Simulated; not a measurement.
# BaTiO3: substituted relatives, part 3 of 4

Aim: put other elements on the sites of BaTiO3 (Ti → Ru), relax each crystal within the symmetry of the start, and see how size, gap and stability follow.

DFT r2SCAN, scalar-relativistic, plane waves, PAW.

## (7) Coarse relaxation (BaRuO3)

input.yaml

```yaml
crystal:
  lattice:
    - [3.8996678221, 0.0, 0.0]
    - [0.0, 2.8121344365, 2.8279939079]
    - [0.0, -2.8121344365, 2.8279939079]
  atoms:
    - { symbol: Ba, position: [0.0, 0.005016809, 0.005016809] }
    - { symbol: Ru, position: [0.5, 0.5205717647, 0.5205717647], spin: 1.05 }
    - { symbol: O, position: [0.5, 0.9767360602, 0.4906303818], spin: 0.19 }
    - { symbol: O, position: [0.5, 0.4906303818, 0.9767360602], spin: 0.19 }
    - { symbol: O, position: [0.0, 0.4869449842, 0.4869449842], spin: 0.2 }
basis:
  ecutwfc: 500
kpoints:
  mp_grid: { grid: [6, 6, 6] }
hamiltonian:
  xc: r2scan
scf:
  occupations: { method: gaussian, width: 0.1 }
output:
  forces: true
  stress: true
  eigenvalues: true
  populations: true
magnetization:
  spin_polarized: true
relax:
  adjacent_minimum: "off"
  f_tol: 0.05
  max_steps: 60
  cell: { stress_tol: 0.5 }
```

Started as:

```sh
dft run input.yaml --threads 1 --pin off --max-ram 2560MiB --backend cpu --events-out ev --progress --plain --runs-dir out
```

The program printed:

```text
Warning: RAYON_NUM_THREADS=1 ignored (pool sized by the plan → 1); use --threads N
Engine: dft, x86_64-unknown-linux-gnu
Pseudopotentials: kind: paw
Pseudopotential: Ba, paw, valence charge 10, recommended cutoff 500 eV (meta_gga), Ba.paw
Pseudopotential: Ru, paw, valence charge 16, recommended cutoff 500 eV (meta_gga), Ru.paw
Pseudopotential: O, paw, valence charge 6, recommended cutoff 500 eV (meta_gga), O.paw
Functional definition: r2SCAN
  parameter k0 = 0.174
  parameter k1 = 0.065
  parameter a1 = 4.9479
  exchange = r2scan_x(k0 = k0, k1 = k1, a1 = a1)
  correlation = r2scan_c
Crystal: 5 atoms, lattice volume = 62.026 Å³
Basis set: ecut = 500 eV, 1571 PW (Γ), exchange–correlation on 120×120×120 points (64 copies of the dense FFT grid, shifted against one another)
Bands: 28, of which v1, the nominal top of the filled ones, is band 22 counted from 1 (21 counted from 0)
Symmetry: 4 space group operations
Space group: Amm2 (ITA 38), of the structure as read, at distance tolerance 4.0e-5 Å
Magnetic group: BNS 38.187 (UNI 285), of the structure as read, at distance tolerance 4.0e-5 Å
k-points: 52 of 216 (time reversal used)
Non-local potential: Ba, projectors of the file, l = 0: 3, l = 1: 2, l = 2: 2, l = 3: 2
Non-local potential: Ru, projectors of the file, l = 0: 3, l = 1: 2, l = 2: 2, l = 3: 1
Non-local potential: O, projectors of the file, l = 0: 2, l = 1: 2, l = 2: 1
PAW form: soft (Blöchl's): semilocal exchange-correlation on the pseudo side does not see the compensation charge
PAW frozen core: Ba, regenerated for the run's functional (the file was generated under x = pbe(κ = 0.804, μ = 0.2195149727645171), c = pbe(β = 0.06672455060314922))
PAW frozen core: Ru, regenerated for the run's functional (the file was generated under x = pbe(κ = 0.804, μ = 0.2195149727645171), c = pbe(β = 0.06672455060314922))
PAW frozen core: O, regenerated for the run's functional (the file was generated under x = pbe(κ = 0.804, μ = 0.2195149727645171), c = pbe(β = 0.06672455060314922))
PAW one-centre angular grid: Ba, 302 points (default); XC on 160 Gauss nodes
PAW one-centre angular grid: Ru, 590 points (default); XC on 160 Gauss nodes
PAW one-centre angular grid: O, 302 points (default); XC on 160 Gauss nodes
Initial density: superposition of atomic densities (chi_scale 0.1, normalization cell, long waves kept (reshape's long-wave potential 0.00 eV rms))
Starting moments: Σ|m| = 1.63 μB on 4 of 5 sites
Initial wavefunctions: pseudopotential atomic-orbital guess
Functional: x = r2scan, c = r2scan; τ floored in thin density (d = 2e-4 eV/Å³)
SCF iter   1: F=—  HF=-13558.213335 eV  |F-HF|=—  |Δ(HF+E_count)|=         —  Δρ=4.86e-2 (↑4.86e-2 ↓4.13e-2)  dr2=7.32e0  dr2_τ=6.75e-2  dr2_m=8.05e-2  M=1.356 μB ∫|m|=1.370 μB  β_m=1.00  ethr=3.10e-3  ⟨swp⟩=8.5  Hψ=15390  notcnv=0
Mixer restart at iter 1: flushing history
preconditioner: auto → Kerker (q_TF=auto, 2.577 Å⁻¹)  [metal: Δε(μ)=0.015 eV  Ē_g=12.535 eV  σ=0.100 eV  W_gap=0.08  n_scr=18 (ndim 8)  ℏωp=27.5 eV  f_vac=0.000  D(μ)=3.34/eV (n_scr^D=26)]
spin=Collinear: Kerker preconditioning applied to the charge; magnetization (m = ρ↑ − ρ↓) channel mixes plain (no charge-response kernel on spin).
SCF iter   2: F=—  HF=-13559.284962 eV  |F-HF|=—  |Δ(HF+E_count)|=    1.07e0  Δρ=3.10e-2 (↑2.97e-2 ↓3.10e-2)  dr2=3.49e0  dr2_τ=1.28e-2  dr2_m=2.63e-2  M=1.583 μB ∫|m|=1.601 μB  β_m=0.32  ethr=3.10e-3  ⟨swp⟩=2.9  Hψ=5872  notcnv=0  defer=120  κ⁻¹=1.0e0(r=1)
SCF iter   3: F=—  HF=-13561.906461 eV  |F-HF|=—  |Δ(HF+E_count)|=    2.62e0  Δρ=2.18e-2 (↑1.82e-2 ↓2.18e-2)  dr2=1.00e0  dr2_τ=4.38e-3  dr2_m=7.30e-2  M=1.892 μB ∫|m|=1.947 μB  β_m=0.56  ethr=3.10e-3  ⟨swp⟩=4.1  Hψ=6838  notcnv=0  defer=125  κ⁻¹=4.4e-2(r=2)
SCF iter   4: F=—  HF=-13562.671551 eV  |F-HF|=—  |Δ(HF+E_count)|=   7.65e-1  Δρ=1.14e-2 (↑1.11e-2 ↓1.14e-2)  dr2=2.25e-1  dr2_τ=2.90e-3  dr2_m=2.31e-2  M=2.000 μB ∫|m|=2.068 μB  β_m=1.00  ethr=2.28e-3  ⟨swp⟩=2.7  Hψ=5591  notcnv=0  defer=141  κ⁻¹=2.5e-2(r=3)
SCF iter   5: F=—  HF=-13562.427656 eV  |F-HF|=—  |Δ(HF+E_count)|=         —  Δρ=6.27e-3 (↑6.27e-3 ↓5.43e-3)  dr2=4.80e-2  dr2_τ=1.21e-3  dr2_m=1.10e-3  M=2.000 μB ∫|m|=2.052 μB  β_m=1.00  ethr=5.11e-4  ⟨swp⟩=2.4  Hψ=5490  notcnv=0  defer=146
Mixer restart at iter 5: flushing history
SCF iter   6: F=—  HF=-13562.535610 eV  |F-HF|=—  |Δ(HF+E_count)|=   1.08e-1  Δρ=4.61e-3 (↑4.61e-3 ↓4.52e-3)  dr2=3.32e-2  dr2_τ=6.14e-4  dr2_m=1.45e-4  M=2.000 μB ∫|m|=2.050 μB  β_m=1.00  ethr=1.09e-4  ⟨swp⟩=1.3  Hψ=3470  notcnv=0  defer=136  κ⁻¹=1.0e0(r=1)
SCF iter   7: F=—  HF=-13562.671468 eV  |F-HF|=—  |Δ(HF+E_count)|=   1.36e-1  Δρ=2.82e-3 (↑1.89e-3 ↓2.82e-3)  dr2=1.31e-2  dr2_τ=1.28e-4  dr2_m=2.24e-4  M=2.000 μB ∫|m|=2.048 μB  β_m=1.00  ethr=7.54e-5  ⟨swp⟩=2.0  Hψ=5510  notcnv=0  defer=138  κ⁻¹=2.5e-2(r=2)
SCF iter   8: F=—  HF=-13562.687608 eV  |F-HF|=—  |Δ(HF+E_count)|=   1.61e-2  Δρ=1.16e-3 (↑1.16e-3 ↓1.06e-3)  dr2=1.64e-3  dr2_τ=4.88e-5  dr2_m=1.11e-4  M=2.000 μB ∫|m|=2.050 μB  β_m=1.00  ethr=2.98e-5  ⟨swp⟩=2.0  Hψ=5560  notcnv=0  defer=138  κ⁻¹=5.1e-3(r=3)
SCF iter   9: F=—  HF=-13562.688353 eV  |F-HF|=—  |Δ(HF+E_count)|=   7.45e-4  Δρ=7.20e-4 (↑6.79e-4 ↓7.20e-4)  dr2=6.35e-4  dr2_τ=1.70e-5  dr2_m=1.16e-5  M=2.001 μB ∫|m|=2.049 μB  β_m=1.00  ethr=3.73e-6  ⟨swp⟩=2.4  Hψ=5180  notcnv=0  defer=136  κ⁻¹=3.7e-3(r=4)
SCF iter  10: F=—  HF=-13562.688586 eV  |F-HF|=—  |Δ(HF+E_count)|=   2.33e-4  Δρ=2.89e-4 (↑2.89e-4 ↓2.80e-4)  dr2=1.25e-4  dr2_τ=2.56e-6  dr2_m=2.34e-6  M=2.001 μB ∫|m|=2.049 μB  β_m=1.00  ethr=1.44e-6  ⟨swp⟩=2.0  Hψ=4943  notcnv=0  defer=136  κ⁻¹=1.7e-3(r=5)
SCF iter  11: F=—  HF=-13562.688610 eV  |F-HF|=—  |Δ(HF+E_count)|=   2.47e-5  Δρ=1.21e-4 (↑1.21e-4 ↓1.16e-4)  dr2=3.57e-5  dr2_τ=4.77e-7  dr2_m=1.10e-6  M=2.001 μB ∫|m|=2.050 μB  β_m=1.00  ethr=2.84e-7  ⟨swp⟩=2.0  Hψ=4905  notcnv=0  defer=136  κ⁻¹=3.7e-4(r=6)
SCF iter  12: F=—  HF=-13562.688614 eV  |F-HF|=—  |Δ(HF+E_count)|=   3.78e-6  Δρ=6.23e-5 (↑5.71e-5 ↓6.23e-5)  dr2=8.30e-6  dr2_τ=1.11e-7  dr2_m=3.51e-7  M=2.001 μB ∫|m|=2.049 μB  β_m=1.00  ethr=8.12e-8  ⟨swp⟩=2.8  Hψ=5523  notcnv=0  defer=136  κ⁻¹=7.4e-5(r=7)
SCF iter  13: F=—  HF=-13562.688615 eV  |F-HF|=—  |Δ(HF+E_count)|=   5.78e-7  Δρ=3.26e-5 (↑2.93e-5 ↓3.26e-5)  dr2=1.32e-6  dr2_τ=3.14e-8  dr2_m=9.54e-8  M=2.001 μB ∫|m|=2.049 μB  β_m=1.00  ethr=1.89e-8  ⟨swp⟩=2.0  Hψ=4391  notcnv=0  defer=136  κ⁻¹=2.8e-5(r=8)
SCF iter  14: F=—  HF=-13562.688617 eV  |F-HF|=—  |Δ(HF+E_count)|=   2.38e-6  Δρ=2.04e-5 (↑2.02e-5 ↓2.04e-5)  dr2=3.52e-7  dr2_τ=1.11e-8  dr2_m=1.65e-9  M=2.001 μB ∫|m|=2.049 μB  β_m=1.00  ethr=3.01e-9  ⟨swp⟩=2.0  Hψ=4672  notcnv=0  defer=136  κ⁻¹=2.4e-6(r=8)
SCF iter  15: F=—  HF=-13562.688620 eV  |F-HF|=—  |Δ(HF+E_count)|=   2.81e-6  Δρ=7.54e-6 (↑7.24e-6 ↓7.54e-6)  dr2=4.52e-8  dr2_τ=2.51e-9  dr2_m=1.29e-9  M=2.001 μB ∫|m|=2.049 μB  β_m=1.00  ethr=8.00e-10  ⟨swp⟩=2.0  Hψ=5175  notcnv=0  defer=136  κ⁻¹=1.2e-6(r=8)
SCF iter  16: F=-13562.688620 eV  HF=-13562.688620 eV  |F-HF|=1.35e-8  |Δ(HF+E_count)|=   3.03e-7  Δρ=3.63e-6 (↑3.35e-6 ↓3.63e-6)  dr2=1.16e-8  dr2_τ=5.29e-10  dr2_m=2.74e-10  M=2.001 μB ∫|m|=2.049 μB  ethr=1.03e-10  ⟨swp⟩=10.2  Hψ=13590  notcnv=0
SCF 1 converged in 16 iterations: F = -13562.688620 eV  dr2 = 1.16e-8
relax step   1: F+E_penalty+E_count = -13562.68862013 eV  Δ(F+E_penalty+E_count) = +0.000e0 eV  max|allowed force component| = 3.824e0 eV/Å  Δτ_max = 0.0000 Å  P = +15.754 GPa  Ω = 62.026 Å³  (16 SCF iters, dr2 threshold 1.00e-7 eV, accepted)
[... from here on, the SCF cycles and remarks between the steps are left out ...]
relax step   2: F+E_penalty+E_count = -13563.00585684 eV  Δ(F+E_penalty+E_count) = -3.172e-1 eV  max|allowed force component| = 1.661e0 eV/Å  Δτ_max = 0.0446 Å  P = -0.820 GPa  Ω = 66.838 Å³  energy of the carried Pulay correction = -2.625e-3 eV  (12 SCF iters, dr2 threshold 5.00e-7 eV, accepted)
relax step   3: F+E_penalty+E_count = -13563.07965730 eV  Δ(F+E_penalty+E_count) = -7.380e-2 eV  max|allowed force component| = 1.437e0 eV/Å  Δτ_max = 0.0702 Å  P = -1.572 GPa  Ω = 66.401 Å³  energy of the carried Pulay correction = -2.395e-3 eV  (11 SCF iters, dr2 threshold 5.00e-7 eV, accepted)
relax step   4: F+E_penalty+E_count = -13563.19563971 eV  Δ(F+E_penalty+E_count) = -1.160e-1 eV  max|allowed force component| = 5.282e-2 eV/Å  Δτ_max = 0.0982 Å  P = +1.332 GPa  Ω = 64.773 Å³  energy of the carried Pulay correction = -1.523e-3 eV  (11 SCF iters, dr2 threshold 5.00e-7 eV, accepted)
relax step   5: F+E_penalty+E_count = -13563.19804466 eV  Δ(F+E_penalty+E_count) = -2.405e-3 eV  max|allowed force component| = 3.309e-2 eV/Å  Δτ_max = 0.0062 Å  P = +0.523 GPa  Ω = 65.148 Å³  energy of the carried Pulay correction = -1.726e-3 eV  (10 SCF iters, dr2 threshold 5.00e-7 eV, accepted)
relax step   6: F+E_penalty+E_count = -13563.19839599 eV  Δ(F+E_penalty+E_count) = -3.513e-4 eV  max|allowed force component| = 8.376e-3 eV/Å  Δτ_max = 0.0029 Å  P = -0.036 GPa  Ω = 65.367 Å³  energy of the carried Pulay correction = -1.844e-3 eV  (9 SCF iters, dr2 threshold 5.00e-7 eV, accepted)
relax step   7: F+E_penalty+E_count = -13563.20000582 eV  Δ(F+E_penalty+E_count) = -1.610e-3 eV  max|allowed force component| = 8.291e-3 eV/Å  Δτ_max = 0.0000 Å  P = -0.047 GPa  Ω = 65.367 Å³  stress off target by 5.05e-2 GPa  SCF on the basis re-selected at this cell (its energy is not comparable with the rows above)  (11 SCF iters)
basis re-selected at this cell: Δ(F+E_penalty+E_count) = -1.610e-3 eV, ΔP = -0.011 GPa vs the last step (what re-selecting the basis moved, of the pressure what is left beyond the Pulay correction that the steps carried, after the strain that the cell walked since its last selection, with what the two solves' SCF thresholds leave and, on support functions, any second-order correction that the steps lacked; it is no measure of the basis error at this ecutwfc). This SCF's stress stands 5.05e-2 GPa from its target on what of the cell is left free (relax.cell.stress_tol is 5.00e-1 GPa) and its largest allowed force component is 8.29e-3 eV/Å (relax.f_tol is 5.00e-2 eV/Å): within both
SCF converged after 11 iterations
Stability not checked: this state was not tested for a lower state beside it, because the mixer in use, unlike msr1, does not test its closes by its own steps (another_mixer; see scf.mixing.algorithm and scf.lower_state_search)
Magnetization: 2.4805 μB (23.2403 up, 20.7597 down)
Absolute magnetization: 2.5466 μB (∫|ρ↑−ρ↓|, with the PAW one-centre terms)
Spin contamination: 0.0125 ħ² per cell (⟨S²⟩ above its minimum at these occupations)
Per-site moments (μB) at R_I (Å): [(0.004063624848073566, 1.174822196541365), (1.4406776851801573, 0.830630028596117), (0.20021639971316724, 0.830630028596117), (0.2002163997131673, 0.830630028596117), (0.20027230829057757, 0.8308179345374451)]
Free energy (F): -13563.200006 eV
Harris-Foulkes:  -13563.200006 eV  (|F-HF|=7.46e-10)
Internal energy: -13563.194191 eV  (E = F + TS)
E sigma→0 (E₀):  -13563.197098 eV
Entropy (-TS):   -0.005815 eV (-1.163 meV/atom)
Fermi energy:    13.041591 eV
--- Per-component energies (eV) ---
  E_band       = -191.862040
  E_kinetic    = 1208.139719
  E_local      = -3179.639463  (includes V_loc(G=0)·N_el)
  E_nonlocal   = 543.186563
  E_hartree    = 1147.186863
  E_xc         = -561.524310
  E_vxc        = -729.800635  (∫ρ·V_xc dr)
  E_paw        = -9210.066733  (= ΣΔE_a)
  E_vpaw       = -373.417426  (= ΣTr[D̂ρ^β])
  E_aug_tail   = 0.003389  (compensation charges beyond the density's cutoff)
  E_vtau       = 45.291396  (kinetic-family band-sum trace: ∫τ·v_τ [+ j·A + Jᵃ·Aᵃ] dr)
  E_ewald      = -3510.143856
  E_core_change = -0.336362  (= ΣΔE_core)
  E_smearing   = -0.005815  (= −TS)
  E_closure    = -0.000000  (closes the sum)
  Σ components = -13563.200006   (vs F -13563.200006, Δ=0.00e0)
--- Forces (eV/Å), atoms counted from 1 ---
  atom   1  Ba     0.00000000    -0.00000000    -0.00027351
  atom   2  Ru     0.00000000    -0.00000000     0.00829329
  atom   3  O      0.00000000    -0.00197549    -0.00306306
  atom   4  O      0.00000000     0.00197549    -0.00306306
  atom   5  O     -0.00000000     0.00000000    -0.00188427
  max |Σ_I F_I| component: 9.39e-6 eV/Å
--- Stress (GPa, compression-positive) ---
       -0.044683       0.000000       0.000000
        0.000000      -0.047070      -0.000000
        0.000000      -0.000000      -0.050475
  P = ⅓ Tr σ = -0.0474 GPa (-0.474 kbar)
--- Band table (eV; the first three rows and the last of 104) ---
  k-point 0 ↑: bands = ["-64.3666", "-33.6033", "-33.6032", "-33.6032", "-14.3443", "-7.3548", "-6.8385", "-6.8383", "0.8742", "0.8742", "0.8743", "8.1853", "8.1853", "8.1854", "9.1780", "9.1781", "9.1781", "9.3787", "9.3787", "9.3789", "10.3010", "10.3010", "10.3010", "12.1944", "12.1948", "16.6586", "16.6589", "18.7100"]
[... 3 lines left out ...]
--- Relaxed structure (6 steps of the walk, 6 accepted, 1 SCFs on fresh bases) ---
  F+E_penalty+E_count = -13563.20000582 eV   max|allowed force component| = 8.291e-3 eV/Å   (the final SCF, on the basis selected at the relaxed cell)
  cell:  # Å, volume = 65.3670 Å³
    - [4.028207840837395, 0.0, 0.0]
    - [0.0, 2.848422514182798, 2.8484748278392558]
    - [0.0, -2.848422514182798, 2.8484748278392558]
  atoms:
    - { symbol: Ba, position: [-7.901924090960583e-35, -0.0040409549616293025, -0.0040409549616293025] }
    - { symbol: Ru, position: [0.5, 0.49589057759974714, 0.49589057759974714] }
    - { symbol: O, position: [0.5, 0.9960168978250962, 0.4960005320353166] }
    - { symbol: O, position: [0.5, 0.4960005320353166, 0.9960168978250962] }
    - { symbol: O, position: [-7.901924090960583e-35, 0.49603294740146925, 0.49603294740146925] }
--- Löwdin populations: 5 sites ---
  site symbol       q [e]    m [muB]
     0     Ba      8.2195     0.0125
     1     Ru     14.7019     1.6926
     2      O      6.8979     0.2487
     3      O      6.8979     0.2487
     4      O      6.8979     0.2487
  spilling = 0.008745 (of n_electrons = 44.000000)
```

Run time: 6.2 min. Hardware: 1 thread of Intel Xeon Platinum 8259CL at 2.50GHz (Skylake/Cascade Lake), shared host; peak memory 0.63 GiB.

The steps of the relaxation:

```csv
step,E - E(step 1) (eV/cell),largest force component (eV/Å),pressure (GPa),volume (Å³)
1,0.0000,3.8242,15.75,62.03
2,-0.3172,1.6611,-0.82,66.84
3,-0.3910,1.4371,-1.57,66.40
4,-0.5070,0.0528,1.33,64.77
5,-0.5094,0.0331,0.52,65.15
6,-0.5098,0.0084,-0.04,65.37
7,-0.5114,0.0083,-0.05,65.37
```

Step 1 is the start. Step 7 repeats the geometry before it on a plane-wave basis chosen anew for that cell, so its energy need not be comparable with the rows above.

Lengths and angles in the start's conventional setting:

|  | before | after | change |
| --- | --- | --- | --- |
| a (Å) | 3.900 | 4.028 | +3.3 % |
| b (Å) | 5.624 | 5.697 | +1.3 % |
| c (Å) | 5.656 | 5.697 | +0.7 % |
| volume (Å³/atom) | 12.41 | 13.07 | +5.4 % |
| shortest distance (Å) | 1.823 | 2.014 | +10.5 % |
| space group (0.01 Å) | Amm2 | Pm-3m | changed |

Per atom:

```tsv
atom	moment in the atom's sphere (μB)	Löwdin electrons
Ba1	0.00	8.22
Ru2	1.44	14.70
O3	0.20	6.90
O4	0.20	6.90
O5	0.20	6.90
```

The Löwdin counts miss 0.38 of the 44 electrons, which the atomic orbitals do not span, so they are no charges.

(Continued in part 4 of 4.)
